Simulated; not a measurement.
# CH3AlCl2S: single points with varied inputs, part 2 of 2

Gaussian basis; the settings change from run to run. The steps go on from the part before.

### 7 rPW86-PBE/def2-TZVP

Set apart from the defaults: finite nuclei, relativity set to scalar, high accuracy.

Contents of in.yaml:

```yaml
crystal:
  periodic: [false, false, false]
  atoms:
    - {symbol: C, position_ang: [0.617127, -0.608979, 1.171711]}
    - {symbol: S, position_ang: [0.532286, -1.050169, -0.596334]}
    - {symbol: Al, position_ang: [-0.623210, 0.549087, -1.446412]}
    - {symbol: Cl, position_ang: [-1.051490, 0.517021, -3.479992]}
    - {symbol: Cl, position_ang: [-1.315123, 2.136708, -0.283079]}
    - {symbol: H, position_ang: [1.660575, -0.665240, 1.477521]}
    - {symbol: H, position_ang: [0.240185, 0.394006, 1.360573]}
    - {symbol: H, position_ang: [0.031749, -1.329634, 1.740113]}
basis:
  gaussian: {orbitals: def2-TZVP, nuclear_model: gaussian}
hamiltonian: {xc: {name: rPW86-PBE}, pseudopotentials: {relativity: scalar}}
accuracy: high
output: {forces: true}
```

The run is started by

```
$ dft run in.yaml --threads 4 --pin off --events-out ev --progress --plain --max-ram 10444MiB
```

Standard output:

```text
Functional definition: rPW86-PBE
  name "rPW86-PBE"
  cite "Murray, Lee & Langreth, J. Chem. Theory Comput. 5, 2754 (2009) doi:10.1021/ct900365q"
  cite "Perdew, Burke & Ernzerhof, Phys. Rev. Lett. 77, 3865 (1996) doi:10.1103/PhysRevLett.77.3865"
  parent pbe
  exchange = rpw86_x
  correlation = pbe_c
3345 factors; integrals over basis functions are off by at most 3.0e-8 eV
mean field evaluation 1: about -43707.7707 eV, gradient 6.0e1 eV
mean field evaluation 2: about -43693.5037 eV, gradient 8.8e1 eV
mean field evaluation 4: about -43716.0176 eV, gradient 6.1e0 eV
mean field evaluation 8: about -43716.1054 eV, gradient 5.1e-1 eV
mean field evaluation 16: about -43716.1059 eV, gradient 1.2e-4 eV
mean field -43716.10590759 eV, -1606.5372602629 hartree, gradient 9.6e-8 eV, S^2 0.000000; 0 other end points of the search recorded, 0 dependent functions left out
the calculation of the forces begins
reference -43716.10592101 eV, -1606.5372607562 hartree; 36, 36 occupied and 161, 161 virtual orbitals, 3345 factors
Total energy: -43716.10592101 eV, -1606.5372607562 hartree
Relativity: scalar
Atom 0 at     0.617127    -0.608979     1.171711 Å, force     0.027705     0.054833     0.295555 eV/Å
Atom 1 at     0.532286    -1.050169    -0.596334 Å, force     0.139707    -0.334997    -0.331774 eV/Å
Atom 2 at    -0.623210     0.549087    -1.446412 Å, force     0.011737    -0.023428     0.002059 eV/Å
Atom 3 at    -1.051490     0.517021    -3.479992 Å, force    -0.068524    -0.014278    -0.354448 eV/Å
Atom 4 at    -1.315123     2.136708    -0.283079 Å, force    -0.130871     0.292568     0.197173 eV/Å
Atom 5 at     1.660575    -0.665240     1.477521 Å, force     0.121888    -0.005189     0.056540 eV/Å
Atom 6 at     0.240185     0.394006     1.360573 Å, force    -0.038401     0.110057     0.045115 eV/Å
Atom 7 at     0.031749    -1.329634     1.740113 Å, force    -0.063240    -0.079566     0.089780 eV/Å
Dipole moment:     0.127805    -0.082583     0.400694 e Å
```

It took 36 s on 4 threads of AMD EPYC, shared host; peak memory 1 GiB.

Largest force 0.492 eV/Å, dipole 2.06 D.

### 8 LC-wPBE/def2-TZVPD

Set apart from the defaults: charge +1, multiplicity 2, finite nuclei, high accuracy.

Changes to in.yaml since step 7:

```diff
@@ -12,4 +12,6 @@
 basis:
-  gaussian: {orbitals: def2-TZVP, nuclear_model: gaussian}
-hamiltonian: {xc: {name: rPW86-PBE}, pseudopotentials: {relativity: scalar}}
+  gaussian: {orbitals: def2-TZVPD, nuclear_model: gaussian}
+total_charge: 1
+magnetization: {spin_polarized: true, initial_magnetization: 1}
+hamiltonian: {xc: {name: LC-wPBE}}
 accuracy: high
```

Same command.

Standard output:

```text
Functional definition: LC-wPBE
  name "LC-wPBE"
  cite "Vydrov & Scuseria, J. Chem. Phys. 125, 234109 (2006) doi:10.1063/1.2409292"
  cite "Heyd & Scuseria, J. Chem. Phys. 120, 7274 (2004) doi:10.1063/1.1668634"
  cite "Ernzerhof & Perdew, J. Chem. Phys. 109, 3313 (1998) doi:10.1063/1.476928"
  cite "Perdew, Burke & Ernzerhof, Phys. Rev. Lett. 77, 3865 (1996) doi:10.1103/PhysRevLett.77.3865"
  parent pbe
  parameter omega = 0.4/bohr
  exchange = pbe_x_sr(omega) + exact_x_lr(omega)
  correlation = pbe_c
3861 factors; integrals over basis functions are off by at most 5.0e-9 eV
1038 factors; integrals over basis functions are off by at most 8.4e-9 eV
mean field evaluation 1: about -43543.7254 eV, gradient 2.9e1 eV
mean field evaluation 2: about -43545.7022 eV, gradient 2.2e1 eV
mean field evaluation 4: about -43547.7078 eV, gradient 9.1e-1 eV
mean field evaluation 8: about -43547.7257 eV, gradient 1.4e-1 eV
mean field evaluation 16: about -43547.7264 eV, gradient 2.1e-3 eV
mean field evaluation 32: about -43547.7264 eV, gradient 6.7e-7 eV
mean field -43547.72636566 eV, -1600.3494262288 hartree, gradient 8.1e-8 eV, S^2 0.756014; 2 other end points of the search recorded, 0 dependent functions left out
the calculation of the forces begins
reference -43547.72636566 eV, -1600.3494262288 hartree; 36, 35 occupied and 209, 210 virtual orbitals, 3861 factors
Total energy: -43547.72636566 eV, -1600.3494262288 hartree
Atom 0 at     0.617127    -0.608979     1.171711 Å, force    -0.029979     0.407140    -0.665395 eV/Å
Atom 1 at     0.532286    -1.050169    -0.596334 Å, force     1.201765    -1.434753     1.888885 eV/Å
Atom 2 at    -0.623210     0.549087    -1.446412 Å, force    -2.064885     2.826867    -1.644519 eV/Å
Atom 3 at    -1.051490     0.517021    -3.479992 Å, force     0.399616    -0.312521     0.978961 eV/Å
Atom 4 at    -1.315123     2.136708    -0.283079 Å, force     0.490009    -0.906159    -0.238380 eV/Å
Atom 5 at     1.660575    -0.665240     1.477521 Å, force     0.141430    -0.261891    -0.095276 eV/Å
Atom 6 at     0.240185     0.394006     1.360573 Å, force    -0.095249     0.000204    -0.133799 eV/Å
Atom 7 at     0.031749    -1.329634     1.740113 Å, force    -0.042706    -0.318887    -0.090478 eV/Å
Dipole moment:     0.738461    -0.895908     0.988262 e Å
```

Run time: 68 s. Hardware: 4 threads of AMD EPYC, shared host; peak memory 2.1 GiB.

Largest force 3.868 eV/Å, ⟨S²⟩ 0.756.

### 9 RPA/def2-mTZVPP

Options: coordinates scaled by 0.92, density fitting with def2-universal-jkfit, correlated electrons set to all, high accuracy, the search for lower states set to full.

Contents of in.yaml:

```yaml
crystal:
  periodic: [false, false, false]
  atoms:
    - {symbol: C, position_ang: [0.567756, -0.560261, 1.077974]}
    - {symbol: S, position_ang: [0.489703, -0.966155, -0.548628]}
    - {symbol: Al, position_ang: [-0.573353, 0.505160, -1.330699]}
    - {symbol: Cl, position_ang: [-0.967371, 0.475659, -3.201592]}
    - {symbol: Cl, position_ang: [-1.209913, 1.965771, -0.260433]}
    - {symbol: H, position_ang: [1.527729, -0.612021, 1.359319]}
    - {symbol: H, position_ang: [0.220970, 0.362486, 1.251727]}
    - {symbol: H, position_ang: [0.029209, -1.223263, 1.600904]}
basis:
  gaussian: {orbitals: def2-mTZVPP, fitting: {mean_field: def2-universal-jkfit}}
hamiltonian: {xc: {name: HF}}
correlation: {method: rpa, electrons: all}
accuracy: high
scf: {lower_state_search: full}
```

Same command.

Standard output:

```text
Functional definition: HF
  name "HF"
  cite "Fock, Z. Phys. 61, 126 (1930) doi:10.1007/BF01340294"
  parent pbe
  exchange = exact_x
  correlation = 0
641 factors; integrals over basis functions are off by at most 1.4e-1 eV
mean field evaluation 1: about -43488.5236 eV, gradient 2.3e1 eV
mean field evaluation 2: about -43489.8465 eV, gradient 7.9e0 eV
mean field evaluation 4: about -43490.0300 eV, gradient 4.6e-1 eV
mean field -43490.03268620 eV, -1598.2292226148 hartree, gradient 2.5e-8 eV, S^2 0.000000; 0 other end points of the search recorded, 0 dependent functions left out
reference -43490.03268620 eV, -1598.2292226148 hartree; 36, 36 occupied and 101, 101 virtual orbitals, 641 factors
Total energy: -43516.88692986 eV, -1599.2160978670 hartree
```

Wall time 2.6 s (4 threads of AMD EPYC, shared host).

### 10 SVWN5/x2c-TZVPPall

Set apart from the defaults: density fitting with cc-pVTZ-jkfit, high accuracy, the search for lower states set to full.

Contents of in.yaml:

```yaml
crystal:
  periodic: [false, false, false]
  atoms:
    - {symbol: C, position_ang: [0.617127, -0.608979, 1.171711]}
    - {symbol: S, position_ang: [0.532286, -1.050169, -0.596334]}
    - {symbol: Al, position_ang: [-0.623210, 0.549087, -1.446412]}
    - {symbol: Cl, position_ang: [-1.051490, 0.517021, -3.479992]}
    - {symbol: Cl, position_ang: [-1.315123, 2.136708, -0.283079]}
    - {symbol: H, position_ang: [1.660575, -0.665240, 1.477521]}
    - {symbol: H, position_ang: [0.240185, 0.394006, 1.360573]}
    - {symbol: H, position_ang: [0.031749, -1.329634, 1.740113]}
basis:
  gaussian: {orbitals: x2c-TZVPPall, fitting: {mean_field: cc-pVTZ-jkfit}}
hamiltonian: {xc: {name: SVWN5}}
accuracy: high
scf: {lower_state_search: full}
output: {forces: true}
```

The command is unchanged.

Standard output:

```text
Functional definition: SVWN5
  name "SVWN5"
  cite "Dirac, Proc. Camb. Phil. Soc. 26, 376 (1930) doi:10.1017/S0305004100016108"
  cite "Slater, Phys. Rev. 81, 385 (1951) doi:10.1103/PhysRev.81.385"
  cite "Vosko, Wilk & Nusair, Can. J. Phys. 58, 1200 (1980) doi:10.1139/p80-159"
  exchange = slater_x
  correlation = vwn5_c
653 factors; integrals over basis functions are off by at most 1.4e0 eV
mean field evaluation 1: about -43523.6850 eV, gradient 6.0e1 eV
mean field evaluation 2: about -43523.6833 eV, gradient 6.0e1 eV
mean field evaluation 4: about -43531.1837 eV, gradient 1.6e1 eV
mean field evaluation 8: about -43531.9215 eV, gradient 1.2e-1 eV
mean field evaluation 16: about -43531.9215 eV, gradient 7.1e-5 eV
mean field -43531.92145383 eV, -1599.7686064321 hartree, gradient 7.6e-8 eV, S^2 0.000000; 0 other end points of the search recorded, 0 dependent functions left out
the calculation of the forces begins
reference -43531.92145750 eV, -1599.7686065669 hartree; 36, 36 occupied and 205, 205 virtual orbitals, 653 factors
Total energy: -43531.92145750 eV, -1599.7686065669 hartree
Relativity: scalar
Atom 0 at     0.617127    -0.608979     1.171711 Å, force    -0.039541    -0.108364    -0.450203 eV/Å
Atom 1 at     0.532286    -1.050169    -0.596334 Å, force    -0.036244     0.089213     0.094152 eV/Å
Atom 2 at    -0.623210     0.549087    -1.446412 Å, force    -0.004430     0.013349     0.014859 eV/Å
Atom 3 at    -1.051490     0.517021    -3.479992 Å, force     0.035888    -0.006725     0.140833 eV/Å
Atom 4 at    -1.315123     2.136708    -0.283079 Å, force     0.064677    -0.115547    -0.034497 eV/Å
Atom 5 at     1.660575    -0.665240     1.477521 Å, force     0.281597    -0.011488     0.067702 eV/Å
Atom 6 at     0.240185     0.394006     1.360573 Å, force    -0.141929     0.332464     0.023826 eV/Å
Atom 7 at     0.031749    -1.329634     1.740113 Å, force    -0.160018    -0.192902     0.143327 eV/Å
Dipole moment:     0.128641    -0.082204     0.408397 e Å
```

Wall time 6 s (4 threads of AMD EPYC, shared host).

Largest force 0.465 eV/Å, dipole 2.09 D.

### 11 The runs in one table

| level | charge | multiplicity | geometry | functions | energy (eV) | time |
| --- | --- | --- | --- | --- | --- | --- |
| MP2/def2-TZVP | 0 | 1 | relaxed | 197 | -43513.616 | 14 s |
| revPBE/def2-TZVPD | -1 | 2 | relaxed | 245 | -43667.754 | 36 s |
| B97M-V/cc-pVDZ | 0 | 1 | relaxed | 101 | -43558.270 | 12 s |
| PBE-QIDH/def2-TZVPP | 0 | 1 | relaxed | 241 | -43544.764 | 32 s |
| PBE0-DH/pcseg-2 | 0 | 1 | relaxed | 208 | -43552.318 | 26 s |
| rPW86-PBE/def2-TZVP | 0 | 1 | relaxed | 197 | -43716.106 | 36 s |
| LC-wPBE/def2-TZVPD | 1 | 2 | relaxed | 245 | -43547.726 | 68 s |
| RPA/def2-mTZVPP | 0 | 1 | scaled | 137 | -43516.887 | 2.6 s |
| SVWN5/x2c-TZVPPall | 0 | 1 | relaxed | 241 | -43531.921 | 6 s |

### 12 Results

What follows sums up all 2 parts.

| quantity | value |
| --- | --- |
| runs | 9 |
| quickest | RPA/def2-mTZVPP, 2.6 s |
| slowest | LC-wPBE/def2-TZVPD, 68 s |
| spread of total energies, same state and geometry | 202.5 eV |
| dipole, same state and geometry | 2.06 to 2.21 D |

What this shows: Run time spans a factor of 26, from RPA/def2-mTZVPP to LC-wPBE/def2-TZVPD. The jobs differ in tasks and options as well as level. The totals spread over 202 eV; they can't be compared across methods or bases. Some of these runs are scalar-relativistic and others not, which shifts the totals of all-electron atoms past neon by eV; core potentials, where a basis has them, take the core out of the total altogether. At the PBE0-D4/def2-TZVP geometry and in the same state, runs without warnings or point charges leave forces up to 0.49 eV/Å (rPW86-PBE/def2-TZVP). At that geometry and state the dipole changes by 7 % between the lowest and highest value.
